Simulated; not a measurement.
# NbAs: symmetry broken, then relaxed, part 2 of 3

Aim: for NbAs, disturb the structure and relax it again and break the symmetry and see whether a relaxation comes back.

DFT LDA, scalar-relativistic, plane waves, PAW.

### Step 6. Relaxing from there

input.yaml reads:

```yaml
crystal:
  lattice:
    - [-1.7089437786, 1.7089437786, 5.7642489817]
    - [1.7089437786, -1.7089437786, 5.7642489817]
    - [1.7089437786, 1.7089437786, -5.7642489817]
  atoms:
    - { symbol: Nb, position: [0.7457895028, 0.7686441733, 0.0176789597] }
    - { symbol: Nb, position: [0.5037490435, 1.0146510152, 0.5204801855] }
    - { symbol: As, position: [0.1765445549, 0.1526633443, -0.0235062569] }
    - { symbol: As, position: [0.9059168988, 0.3960414673, 0.4853471117] }
basis:
  ecutwfc: 420
kpoints:
  mp_grid: { grid: [14, 14, 14] }
hamiltonian:
  xc: lda
scf:
  occupations: { method: gaussian, width: 0.15 }
output:
  forces: true
  stress: true
  eigenvalues: true
relax:
  adjacent_minimum: "off"
  f_tol: 0.01
  max_steps: 80
  cell: { stress_tol: 0.1 }
```

Run with:

```sh
> dft run input.yaml --threads 2 --pin off --max-ram 5120MiB --backend cpu --events-out ev --progress --plain --runs-dir out
```

What it wrote:

```text
Warning: RAYON_NUM_THREADS=2 ignored (pool sized by the plan → 2); use --threads N
basis.fft_grid_basis auto: the FFT boxes are laid along the combinations [[1, 0, 1], [0, 1, 1], [0, 0, 1]] of the cell's own vectors, 3.418, 3.418 and 6.250 Å long. The dense box has 24×24×45 points. Along the cell's own vectors, as sized, it would have 45×45×45, 3.52 times as many. basis.fft_grid_basis: typed keeps the cell's own vectors: state it where this run's energies or levels are differenced outside the engine with another run's, or held beside a run that keeps those vectors.
Engine: dft, x86_64-unknown-linux-gnu
Pseudopotentials: kind: paw
Pseudopotential: Nb, paw, valence charge 13, recommended cutoff 420 eV (normal), Nb.paw
Pseudopotential: As, paw, valence charge 15, recommended cutoff 420 eV (normal), As.paw
Functional definition: SPW92
  exchange = slater_x
  correlation = pw_c
Crystal: 4 atoms, lattice volume = 67.338 Å³
Basis set: ecut = 420 eV, 1323 PW (Γ), FFT grids on a1+a3, a2+a3, a3
Bands: 34, of which v1, the nominal top of the filled ones, is band 28 counted from 1 (27 counted from 0)
Symmetry: 1 space group operations
Space group: P1 (ITA 1), of the structure as read, at distance tolerance 4.1e-5 Å
k-points: 1376 of 2744 (time reversal used)
Non-local potential: Nb, projectors of the file, l = 0: 3, l = 1: 2, l = 2: 2, l = 3: 1
Non-local potential: As, projectors of the file, l = 0: 2, l = 1: 2, l = 2: 3, l = 3: 1
PAW form: soft (Blöchl's): semilocal exchange-correlation on the pseudo side does not see the compensation charge
PAW frozen core: Nb, regenerated for the run's functional, and the local potential with it (the file was generated under x = pbe(κ = 0.804, μ = 0.2195149727645171), c = pbe(β = 0.06672455060314922))
PAW frozen core: As, regenerated for the run's functional, and the local potential with it (the file was generated under x = pbe(κ = 0.804, μ = 0.2195149727645171), c = pbe(β = 0.06672455060314922))
PAW one-centre angular grid: Nb, 590 points (default); XC on 64 Gauss nodes
PAW one-centre angular grid: As, 590 points (default); XC on 64 Gauss nodes
Initial density: superposition of atomic densities (neutral atoms: chi_scale 0, normalization atom), corrected by the library's trained network
Initial wavefunctions: pseudopotential atomic-orbital guess
Functional: x = slater, c = lda
SCF iter   1: F=—  HF=-18435.253767 eV  |F-HF|=—  |Δ(HF+E_count)|=         —  Δρ=1.06e-2  dr2=5.17e-2  ethr=1.77e-3  ⟨swp⟩=5.0  Hψ=184786  notcnv=0
preconditioner: auto → Kerker (q_TF=auto, 2.646 Å⁻¹)  [metal: Δε(μ)=0.010 eV  Ē_g=7.149 eV  σ=0.150 eV  W_gap=0.04  n_scr=24 (ndim 8)  ℏωp=20.2 eV  f_vac=0.000  D(μ)=0.38/eV (n_scr^D=0)]
SCF iter   2: F=—  HF=-18435.243914 eV  |F-HF|=—  |Δ(HF+E_count)|=   9.85e-3  Δρ=5.98e-3  dr2=1.73e-2  ethr=9.24e-5  ⟨swp⟩=1.0  Hψ=57792  notcnv=0
SCF iter   3: F=—  HF=-18435.239577 eV  |F-HF|=—  |Δ(HF+E_count)|=   4.34e-3  Δρ=6.57e-4  dr2=2.88e-4  ethr=3.09e-5  ⟨swp⟩=2.0  Hψ=58765  notcnv=0
SCF iter   4: F=—  HF=-18435.239472 eV  |F-HF|=—  |Δ(HF+E_count)|=   1.05e-4  Δρ=1.55e-4  dr2=1.92e-5  ethr=5.14e-7  ⟨swp⟩=2.0  Hψ=76226  notcnv=0
SCF iter   5: F=—  HF=-18435.239462 eV  |F-HF|=—  |Δ(HF+E_count)|=   1.02e-5  Δρ=6.12e-5  dr2=2.83e-6  ethr=3.43e-8  ⟨swp⟩=2.0  Hψ=77772  notcnv=0
SCF iter   6: F=—  HF=-18435.239460 eV  |F-HF|=—  |Δ(HF+E_count)|=   1.96e-6  Δρ=2.46e-5  dr2=5.71e-7  ethr=5.05e-9  ⟨swp⟩=2.0  Hψ=74398  notcnv=0
SCF iter   7: F=-18435.239460 eV  HF=-18435.239460 eV  |F-HF|=1.76e-8  |Δ(HF+E_count)|=   8.91e-8  Δρ=5.88e-6  dr2=3.33e-8  ethr=1.79e-10  ⟨swp⟩=6.9  Hψ=182709  notcnv=0
SCF 1 converged in 7 iterations: F = -18435.239460 eV  dr2 = 3.33e-8
relax step   1: F+E_penalty+E_count = -18435.23945962 eV  Δ(F+E_penalty+E_count) = +0.000e0 eV  max|allowed force component| = 2.327e0 eV/Å  Δτ_max = 0.0000 Å  P = +2.215 GPa  Ω = 67.338 Å³  (7 SCF iters, dr2 threshold 1.00e-7 eV, accepted)
Crystal: 4 atoms, lattice volume = 66.250 Å³
Basis set: ecut = 420 eV, 1285 PW (Γ), FFT grids on a1+a3, a2+a3, a3
Initial density: handed on by an earlier stage of this run
Initial wavefunctions: those handed on with the density
iter 1 solved again at ethr=3.79e-4 eV; its pass at ethr=3.10e-3 eV (dr2=2.12e-1 eV) is discarded
SCF iter   1: F=—  HF=-18435.545996 eV  |F-HF|=—  |Δ(HF+E_count)|=         —  Δρ=1.63e-2  dr2=2.12e-1  ethr=3.79e-4  ⟨swp⟩=1.0  Hψ=229429  notcnv=0
preconditioner: auto → Kerker (q_TF=auto, 2.653 Å⁻¹)  [metal: Δε(μ)=0.006 eV  Ē_g=7.208 eV  σ=0.150 eV  W_gap=0.02  n_scr=24 (ndim 8)  ℏωp=20.4 eV  f_vac=0.000  D(μ)=0.59/eV (n_scr^D=2)]
SCF iter   2: F=—  HF=-18435.510570 eV  |F-HF|=—  |Δ(HF+E_count)|=   3.54e-2  Δρ=9.32e-3  dr2=7.17e-2  ethr=3.78e-4  ⟨swp⟩=1.0  Hψ=46845  notcnv=0
SCF iter   3: F=—  HF=-18435.492007 eV  |F-HF|=—  |Δ(HF+E_count)|=   1.86e-2  Δρ=1.35e-3  dr2=2.33e-3  ethr=1.28e-4  ⟨swp⟩=2.0  Hψ=65143  notcnv=0
SCF iter   4: F=—  HF=-18435.491634 eV  |F-HF|=—  |Δ(HF+E_count)|=   3.73e-4  Δρ=3.97e-4  dr2=2.47e-4  ethr=4.17e-6  ⟨swp⟩=2.0  Hψ=82568  notcnv=0
SCF iter   5: F=—  HF=-18435.491467 eV  |F-HF|=—  |Δ(HF+E_count)|=   1.67e-4  Δρ=2.03e-4  dr2=7.67e-5  ethr=4.41e-7  ⟨swp⟩=2.0  Hψ=78878  notcnv=0
SCF iter   6: F=—  HF=-18435.491450 eV  |F-HF|=—  |Δ(HF+E_count)|=   1.66e-5  Δρ=6.56e-5  dr2=8.74e-6  ethr=1.37e-7  ⟨swp⟩=2.0  Hψ=76653  notcnv=0
SCF iter   7: F=-18435.491448 eV  HF=-18435.491448 eV  |F-HF|=1.38e-7  |Δ(HF+E_count)|=   1.98e-6  Δρ=1.26e-5  dr2=2.13e-7  ethr=7.14e-10  ⟨swp⟩=3.6  Hψ=195993  notcnv=0
SCF 2 converged in 7 iterations: F = -18435.491448 eV  dr2 = 2.13e-7
relax step   2: F+E_penalty+E_count = -18435.49144799 eV  Δ(F+E_penalty+E_count) = -2.520e-1 eV  max|allowed force component| = 1.476e0 eV/Å  Δτ_max = 0.1964 Å  P = +3.596 GPa  Ω = 66.250 Å³  energy of the carried Pulay correction = +2.015e-4 eV  (7 SCF iters, dr2 threshold 4.00e-7 eV, accepted)
Crystal: 4 atoms, lattice volume = 67.374 Å³
Basis set: ecut = 420 eV, 1325 PW (Γ), FFT grids on a1+a3, a2+a3, a3
iter 1 solved again at ethr=5.58e-5 eV; its pass at ethr=3.10e-3 eV (dr2=3.12e-2 eV) is discarded
SCF iter   1: F=—  HF=-18435.634394 eV  |F-HF|=—  |Δ(HF+E_count)|=         —  Δρ=6.39e-3  dr2=3.12e-2  ethr=5.58e-5  ⟨swp⟩=1.1  Hψ=215572  notcnv=0
preconditioner: auto → Kerker (q_TF=auto, 2.645 Å⁻¹)  [metal: Δε(μ)=0.002 eV  Ē_g=7.103 eV  σ=0.150 eV  W_gap=0.01  n_scr=24 (ndim 8)  ℏωp=20.2 eV  f_vac=0.000  D(μ)=0.60/eV (n_scr^D=2)]
SCF iter   2: F=—  HF=-18435.628405 eV  |F-HF|=—  |Δ(HF+E_count)|=   5.99e-3  Δρ=3.70e-3  dr2=1.19e-2  ethr=5.57e-5  ⟨swp⟩=1.0  Hψ=46784  notcnv=0
SCF iter   3: F=—  HF=-18435.625035 eV  |F-HF|=—  |Δ(HF+E_count)|=   3.37e-3  Δρ=5.95e-4  dr2=6.42e-4  ethr=2.12e-5  ⟨swp⟩=2.3  Hψ=75739  notcnv=0
SCF iter   4: F=—  HF=-18435.624926 eV  |F-HF|=—  |Δ(HF+E_count)|=   1.08e-4  Δρ=2.58e-4  dr2=1.12e-4  ethr=1.15e-6  ⟨swp⟩=2.0  Hψ=82446  notcnv=0
SCF iter   5: F=—  HF=-18435.624865 eV  |F-HF|=—  |Δ(HF+E_count)|=   6.14e-5  Δρ=1.00e-4  dr2=1.42e-5  ethr=2.00e-7  ⟨swp⟩=2.0  Hψ=82570  notcnv=0
SCF iter   6: F=—  HF=-18435.624863 eV  |F-HF|=—  |Δ(HF+E_count)|=   1.60e-6  Δρ=2.86e-5  dr2=9.96e-7  ethr=2.54e-8  ⟨swp⟩=2.0  Hψ=57961  notcnv=0
SCF iter   7: F=-18435.624863 eV  HF=-18435.624863 eV  |F-HF|=3.47e-8  |Δ(HF+E_count)|=   2.31e-7  Δρ=5.76e-6  dr2=2.45e-8  ethr=7.14e-10  ⟨swp⟩=5.0  Hψ=185214  notcnv=0
SCF 3 converged in 7 iterations: F = -18435.624863 eV  dr2 = 2.45e-8
relax step   3: F+E_penalty+E_count = -18435.62486299 eV  Δ(F+E_penalty+E_count) = -1.334e-1 eV  max|allowed force component| = 4.440e-2 eV/Å  Δτ_max = 0.0860 Å  P = -0.161 GPa  Ω = 67.374 Å³  energy of the carried Pulay correction = -6.722e-6 eV  (7 SCF iters, dr2 threshold 4.00e-7 eV, accepted)
Crystal: 4 atoms, lattice volume = 67.351 Å³
iter 1 solved again at ethr=2.52e-6 eV; its pass at ethr=3.10e-3 eV (dr2=1.41e-3 eV) is discarded
SCF iter   1: F=—  HF=-18435.627202 eV  |F-HF|=—  |Δ(HF+E_count)|=         —  Δρ=1.13e-3  dr2=1.45e-3  ethr=2.52e-6  ⟨swp⟩=2.1  Hψ=218480  notcnv=0
preconditioner: auto → Kerker (q_TF=auto, 2.646 Å⁻¹)  [metal: Δε(μ)=0.005 eV  Ē_g=7.105 eV  σ=0.150 eV  W_gap=0.02  n_scr=24 (ndim 8)  ℏωp=20.2 eV  f_vac=0.000  D(μ)=0.60/eV (n_scr^D=2)]
SCF iter   2: F=—  HF=-18435.626990 eV  |F-HF|=—  |Δ(HF+E_count)|=   2.12e-4  Δρ=6.73e-4  dr2=5.35e-4  ethr=2.52e-6  ⟨swp⟩=1.0  Hψ=46784  notcnv=0
SCF iter   3: F=—  HF=-18435.626846 eV  |F-HF|=—  |Δ(HF+E_count)|=   1.44e-4  Δρ=1.11e-4  dr2=1.36e-5  ethr=9.56e-7  ⟨swp⟩=2.0  Hψ=56616  notcnv=0
SCF iter   4: F=—  HF=-18435.626842 eV  |F-HF|=—  |Δ(HF+E_count)|=   4.62e-6  Δρ=4.84e-5  dr2=2.44e-6  ethr=2.42e-8  ⟨swp⟩=2.0  Hψ=82336  notcnv=0
iter 5 did not close the SCF: its close was put off for the readings that it lacked (scf_convergence_deferred on its scf_iter line)
SCF iter   5: F=-18435.626840 eV  HF=-18435.626840 eV  |F-HF|=2.09e-7  |Δ(HF+E_count)|=   1.38e-6  Δρ=1.63e-5  dr2=3.12e-7  ethr=4.35e-9  ⟨swp⟩=2.0  Hψ=82477  notcnv=0
SCF iter   6: F=-18435.626840 eV  HF=-18435.626840 eV  |F-HF|=1.56e-8  |Δ(HF+E_count)|=   3.53e-8  Δρ=3.92e-6  dr2=2.08e-8  ethr=5.57e-10  ⟨swp⟩=2.6  Hψ=148849  notcnv=0
SCF 4 converged in 6 iterations: F = -18435.626840 eV  dr2 = 2.08e-8
relax step   4: F+E_penalty+E_count = -18435.62684026 eV  Δ(F+E_penalty+E_count) = -1.977e-3 eV  max|allowed force component| = 1.618e-2 eV/Å  Δτ_max = 0.0048 Å  P = +0.001 GPa  Ω = 67.351 Å³  energy of the carried Pulay correction = -2.375e-6 eV  (6 SCF iters, dr2 threshold 4.00e-7 eV, accepted)
Crystal: 4 atoms, lattice volume = 67.341 Å³
iter 1 solved again at ethr=3.77e-8 eV; its pass at ethr=3.10e-3 eV (dr2=2.11e-5 eV) is discarded
SCF iter   1: F=—  HF=-18435.626930 eV  |F-HF|=—  |Δ(HF+E_count)|=         —  Δρ=1.93e-4  dr2=2.34e-5  ethr=3.77e-8  ⟨swp⟩=2.9  Hψ=208495  notcnv=0
preconditioner: auto → Kerker (q_TF=auto, 2.646 Å⁻¹)  [metal: Δε(μ)=0.007 eV  Ē_g=7.104 eV  σ=0.150 eV  W_gap=0.03  n_scr=24 (ndim 8)  ℏωp=20.2 eV  f_vac=0.000  D(μ)=0.61/eV (n_scr^D=2)]
SCF iter   2: F=—  HF=-18435.626925 eV  |F-HF|=—  |Δ(HF+E_count)|=   4.81e-6  Δρ=1.14e-4  dr2=8.95e-6  ethr=3.77e-8  ⟨swp⟩=1.0  Hψ=46795  notcnv=0
SCF iter   3: F=—  HF=-18435.626922 eV  |F-HF|=—  |Δ(HF+E_count)|=   3.14e-6  Δρ=1.66e-5  dr2=2.56e-7  ethr=1.60e-8  ⟨swp⟩=2.0  Hψ=59467  notcnv=0
SCF iter   4: F=—  HF=-18435.626922 eV  |F-HF|=—  |Δ(HF+E_count)|=   1.16e-7  Δρ=7.79e-6  dr2=3.73e-8  ethr=4.57e-10  ⟨swp⟩=2.0  Hψ=82561  notcnv=0
iter 5 did not close the SCF: its close was put off for the readings that it lacked (scf_convergence_deferred on its scf_iter line)
SCF iter   5: F=-18435.626922 eV  HF=-18435.626922 eV  |F-HF|=1.09e-9  |Δ(HF+E_count)|=   1.89e-8  Δρ=2.61e-6  dr2=3.34e-9  ethr=6.66e-11  ⟨swp⟩=2.0  Hψ=82598  notcnv=0
SCF iter   6: F=-18435.626922 eV  HF=-18435.626922 eV  |F-HF|=1.82e-10  |Δ(HF+E_count)|=  4.80e-10  Δρ=5.48e-7  dr2=2.86e-10  ethr=5.96e-12  ⟨swp⟩=1.6  Hψ=135696  notcnv=0
SCF 5 converged in 6 iterations: F = -18435.626922 eV  dr2 = 2.86e-10
relax step   5: F+E_penalty+E_count = -18435.62692170 eV  Δ(F+E_penalty+E_count) = -8.144e-5 eV  max|allowed force component| = 4.933e-4 eV/Å  Δτ_max = 0.0013 Å  P = -0.006 GPa  Ω = 67.341 Å³  energy of the carried Pulay correction = -5.185e-7 eV  (6 SCF iters, dr2 threshold 2.98e-8 eV, accepted)
Initial wavefunctions: pseudopotential atomic-orbital guess (no wavefunctions were taken with the density)
iter 1 solved again at ethr=7.11e-9 eV; its pass at ethr=3.10e-3 eV (dr2=3.98e-6 eV) is discarded
SCF iter   1: F=—  HF=-18435.626922 eV  |F-HF|=—  |Δ(HF+E_count)|=         —  Δρ=6.11e-7  dr2=3.66e-10  ethr=7.11e-9  ⟨swp⟩=3.2  Hψ=323949  notcnv=0
preconditioner: auto → Kerker (q_TF=auto, 2.646 Å⁻¹)  [metal: Δε(μ)=0.006 eV  Ē_g=7.104 eV  σ=0.150 eV  W_gap=0.02  n_scr=24 (ndim 8)  ℏωp=20.2 eV  f_vac=0.000  D(μ)=0.61/eV (n_scr^D=2)]
iter 2 did not close the SCF: its close was put off for the readings that it lacked (scf_convergence_deferred on its scf_iter line)
SCF iter   2: F=-18435.626922 eV  HF=-18435.626922 eV  |F-HF|=6.18e-11  |Δ(HF+E_count)|=   3.77e-9  Δρ=3.62e-7  dr2=1.20e-10  ethr=1.00e-12  ⟨swp⟩=2.2  Hψ=86779  notcnv=0
iter 3 did not close the SCF: its close was put off for the readings that it lacked (scf_convergence_deferred on its scf_iter line)
SCF iter   3: F=-18435.626922 eV  HF=-18435.626922 eV  |F-HF|=2.18e-11  |Δ(HF+E_count)|=  2.18e-11  Δρ=1.74e-7  dr2=3.55e-11  ethr=1.00e-12  ⟨swp⟩=1.0  Hψ=46784  notcnv=0
iter 4 did not close the SCF: its close was put off for the readings that it lacked (scf_convergence_deferred on its scf_iter line)
SCF iter   4: F=-18435.626922 eV  HF=-18435.626922 eV  |F-HF|=0.00e0  |Δ(HF+E_count)|=  1.46e-11  Δρ=5.09e-8  dr2=2.15e-12  ethr=1.00e-12  ⟨swp⟩=1.0  Hψ=46784  notcnv=0
iter 5 did not close the SCF: its close was put off for the readings that it lacked (scf_convergence_deferred on its scf_iter line)
SCF iter   5: F=-18435.626922 eV  HF=-18435.626922 eV  |F-HF|=3.64e-12  |Δ(HF+E_count)|=    0.00e0  Δρ=2.09e-8  dr2=3.61e-13  ethr=1.00e-12  ⟨swp⟩=1.0  Hψ=46784  notcnv=0
SCF iter   6: F=-18435.626922 eV  HF=-18435.626922 eV  |F-HF|=0.00e0  |Δ(HF+E_count)|=    0.00e0  Δρ=3.39e-9  dr2=1.51e-14  ethr=1.00e-12  ⟨swp⟩=1.1  Hψ=99260  notcnv=0
SCF 6 converged in 6 iterations: F = -18435.626922 eV  dr2 = 1.51e-14
relax step   6: F+E_penalty+E_count = -18435.62692210 eV  Δ(F+E_penalty+E_count) = -3.958e-7 eV  max|allowed force component| = 4.894e-4 eV/Å  Δτ_max = 0.0000 Å  P = -0.007 GPa  Ω = 67.341 Å³  stress off target by 8.05e-3 GPa  SCF on the basis re-selected at this cell (its energy is not comparable with the rows above)  (6 SCF iters)
basis re-selected at this cell: Δ(F+E_penalty+E_count) = -3.958e-7 eV, ΔP = -0.001 GPa vs the last step (what re-selecting the basis moved, of the pressure what is left beyond the Pulay correction that the steps carried, after the strain that the cell walked since its last selection, with what the two solves' SCF thresholds leave and, on support functions, any second-order correction that the steps lacked; it is no measure of the basis error at this ecutwfc). This SCF's stress stands 8.05e-3 GPa from its target on what of the cell is left free (relax.cell.stress_tol is 1.00e-1 GPa) and its largest allowed force component is 4.89e-4 eV/Å (relax.f_tol is 1.00e-2 eV/Å): within both
SCF converged after 6 iterations
Free energy (F): -18435.626922 eV
Harris-Foulkes:  -18435.626922 eV  (|F-HF|=0.00e0)
Internal energy: -18435.620113 eV  (E = F + TS)
E sigma→0 (E₀):  -18435.623517 eV
Entropy (-TS):   -0.006809 eV (-1.702 meV/atom)
Fermi energy:    16.638061 eV
--- Per-component energies (eV) ---
  E_band       = -466.189981
  E_kinetic    = 1004.680357
  E_local      = -4259.582041  (includes V_loc(G=0)·N_el)
  E_nonlocal   = -1080.997881
  E_hartree    = 2115.104411
  E_xc         = -511.124392
  E_vxc        = -590.201325  (∫ρ·V_xc dr)
  E_paw        = -9439.343426  (= ΣΔE_a)
  E_vpaw       = 229.702057  (= ΣTr[D̂ρ^β])
  E_aug_tail   = 0.000026  (compensation charges beyond the density's cutoff)
  E_ewald      = -6269.359016
  E_core_change = 5.001849  (= ΣΔE_core)
  E_smearing   = -0.006809  (= −TS)
  E_closure    = -0.000000  (closes the sum)
  Σ components = -18435.626922   (vs F -18435.626922, Δ=0.00e0)
--- Forces (eV/Å), atoms counted from 1 ---
  atom   1  Nb     0.00002066     0.00000504    -0.00017962
  atom   2  Nb     0.00005840     0.00012486    -0.00048931
  atom   3  As    -0.00002304    -0.00002392     0.00022250
  atom   4  As    -0.00005566    -0.00010562     0.00044659
  max |Σ_I F_I| component: 3.55e-7 eV/Å
--- Stress (GPa, compression-positive) ---
       -0.005899       0.000009      -0.000098
        0.000009      -0.007929       0.000292
       -0.000098       0.000292      -0.007351
  P = ⅓ Tr σ = -0.0071 GPa (-0.071 kbar)
--- Band table (eV; the first three rows and the last of 1376) ---
  k-point 0: bands = ["-38.2520", "-38.2177", "-18.9600", "-18.9600", "-18.9431", "-18.9394", "-18.9376", "-18.9358", "-18.9289", "-18.9270", "-18.9270", "-18.9245", "-14.5657", "-14.4256", "-14.4256", "-14.2679", "-14.2679", "-14.2024", "3.2033", "5.5619", "10.3405", "13.7220", "14.3824", "14.3826", "14.5082", "14.8857", "15.2375", "15.2377", "17.3627", "17.9669", "19.2016", "19.7391", "19.7391", "20.5525"]
  k-point 1: bands = ["-38.2501", "-38.2168", "-18.9604", "-18.9596", "-18.9426", "-18.9392", "-18.9386", "-18.9372", "-18.9287", "-18.9269", "-18.9260", "-18.9239", "-14.5592", "-14.4372", "-14.4347", "-14.2800", "-14.2759", "-14.2016", "3.3350", "5.6034", "10.4158", "13.4563", "14.2676", "14.3676", "14.3804", "14.7436", "15.2651", "15.3854", "17.1689", "17.7303", "19.1554", "19.5225", "19.9411", "20.3833"]
  k-point 2: bands = ["-38.2449", "-38.2143", "-18.9618", "-18.9585", "-18.9419", "-18.9413", "-18.9400", "-18.9382", "-18.9277", "-18.9266", "-18.9240", "-18.9225", "-14.5438", "-14.4687", "-14.4564", "-14.3112", "-14.2978", "-14.2019", "3.7050", "5.7003", "10.6716", "12.8756", "13.6075", "13.8731", "14.0721", "14.9439", "15.5830", "15.6847", "16.9301", "17.1553", "19.0665", "19.2707", "20.3048", "20.4447"]
  k-point 1375: bands = ["-38.2349", "-38.2349", "-18.9620", "-18.9619", "-18.9404", "-18.9403", "-18.9367", "-18.9367", "-18.9276", "-18.9276", "-18.9249", "-18.9249", "-14.4361", "-14.4361", "-14.3870", "-14.3870", "-14.2572", "-14.2572", "4.1715", "4.1716", "12.5793", "12.5794", "13.9211", "13.9213", "14.0223", "14.0224", "16.1312", "16.1314", "17.6493", "17.6494", "18.6788", "18.6789", "19.9928", "19.9931"]
--- Relaxed structure (5 steps of the walk, 5 accepted, 1 SCFs on fresh bases) ---
  F+E_penalty+E_count = -18435.62692210 eV   max|allowed force component| = 4.894e-4 eV/Å   (the final SCF, on the basis selected at the relaxed cell)
  cell:  # Å, volume = 67.3405 Å³
    - [-1.7087682115790175, 1.7087962693300567, 5.765536446853394]
    - [1.7087821428878764, -1.7088065188974453, 5.7655436158286]
    - [1.7087681267963517, 1.7088064341147795, -5.765539485572658]
  atoms:
    - { symbol: Nb, position: [0.7487596205584293, 0.7487597513704033, 3.7750261771606794e-7] }
    - { symbol: Nb, position: [0.4987600370505092, 0.9987598052228452, 0.4999965432102699] }
    - { symbol: As, position: [0.16723989354032562, 0.16724117212122483, 1.489197835383105e-6] }
    - { symbol: As, position: [0.9172404488507357, 0.41723927138552624, 0.500001590089277] }
```

It took 7.7 min on 2 threads of Intel Xeon 6975P-C (Granite Rapids), shared host; peak memory 2.4 GiB.

Step by step:

| step | E - E(step 1) (eV/cell) | largest force component (eV/Å) | pressure (GPa) | volume (Å³) |
| --- | --- | --- | --- | --- |
| 1 | 0.0000 | 2.3267 | 2.21 | 67.34 |
| 2 | -0.2520 | 1.4763 | 3.60 | 66.25 |
| 3 | -0.3854 | 0.0444 | -0.16 | 67.37 |
| 4 | -0.3874 | 0.0162 | 0.00 | 67.35 |
| 5 | -0.3875 | 0.0005 | -0.01 | 67.34 |
| 6 | -0.3875 | 0.0005 | -0.01 | 67.34 |

Step 1 is the start. Step 6 repeats the geometry before it on a plane-wave basis chosen anew for that cell, so its energy need not be comparable with the rows above.

|  | before | after | change |
| --- | --- | --- | --- |
| a (Å) | 6.250 | 6.252 | 0.0 % |
| b (Å) | 6.250 | 6.252 | 0.0 % |
| c (Å) | 6.250 | 6.252 | 0.0 % |
| γ (°) | 45.49 | 45.48 | 0.0 % |
| volume (Å³/atom) | 16.83 | 16.84 | 0.0 % |
| shortest distance (Å) | 2.440 | 2.587 | +6.1 % |
| space group (0.01 Å) | P1 | I4_1md | changed |

### Step 7. The disturbance

All atoms moved at random, sigma 0.15 Å a component. Displacements in the unstrained cell, with the mean shift removed:

| atom | ux (Å) | uy (Å) | uz (Å) |
| --- | --- | --- | --- |
| Nb1 | -0.115 | 0.018 | 0.090 |
| Nb2 | -0.128 | -0.131 | 0.044 |
| As3 | 0.193 | 0.006 | -0.111 |
| As4 | 0.050 | 0.107 | -0.024 |

### Step 8. Single point of the disturbed structure

input.yaml reads:

```yaml
crystal:
  lattice:
    - [-1.7089437786, 1.7089437786, 5.7642489817]
    - [1.7089437786, -1.7089437786, 5.7642489817]
    - [1.7089437786, 1.7089437786, -5.7642489817]
  atoms:
    - { symbol: Nb, position: [0.7618669349, 0.7230008058, -0.0282328665] }
    - { symbol: Nb, position: [0.4643075858, 0.9651535769, 0.4242757375] }
    - { symbol: As, position: [0.1593186781, 0.2141370313, 0.0581419842] }
    - { symbol: As, position: [0.9465068012, 0.4297085859, 0.5458151448] }
basis:
  ecutwfc: 420
kpoints:
  mp_grid: { grid: [14, 14, 14] }
hamiltonian:
  xc: lda
scf:
  occupations: { method: gaussian, width: 0.15 }
output:
  forces: true
  stress: true
  eigenvalues: true
```

Run with:

```sh
> dft run input.yaml --threads 2 --pin off --max-ram 5120MiB --backend cpu --events-out ev --progress --plain --runs-dir out
```

What it wrote, shortened:

```text
Warning: RAYON_NUM_THREADS=2 ignored (pool sized by the plan → 2); use --threads N
[...]
[... 4 set-up lines as earlier in the session ...]
[...]
Crystal: 4 atoms, lattice volume = 67.338 Å³
Basis set: ecut = 420 eV, 1323 PW (Γ), FFT grids on a1+a3, a2+a3, a3
[...]
--- Forces (eV/Å), atoms counted from 1 ---
  atom   1  Nb     2.96834433    -0.38636534    -1.62609793
  atom   2  Nb     1.89260259     3.41660229    -0.64235009
  atom   3  As    -1.77568435    -0.91179034     1.81956308
  atom   4  As    -3.08524231    -2.11844251     0.44886040
[...]
--- Stress (GPa, compression-positive) ---
        5.231893       3.799560       4.096800
        3.799560       6.575472      -0.023103
        4.096800      -0.023103      10.745072
  P = ⅓ Tr σ = 7.5175 GPa (75.175 kbar)
--- Band table (eV; the first three rows and the last of 1376) ---
[...]
```

It took 68 s on 2 threads of Intel Xeon 6975P-C (Granite Rapids), shared host; peak memory 2.3 GiB.

(Part 2 of 3 ends here.)
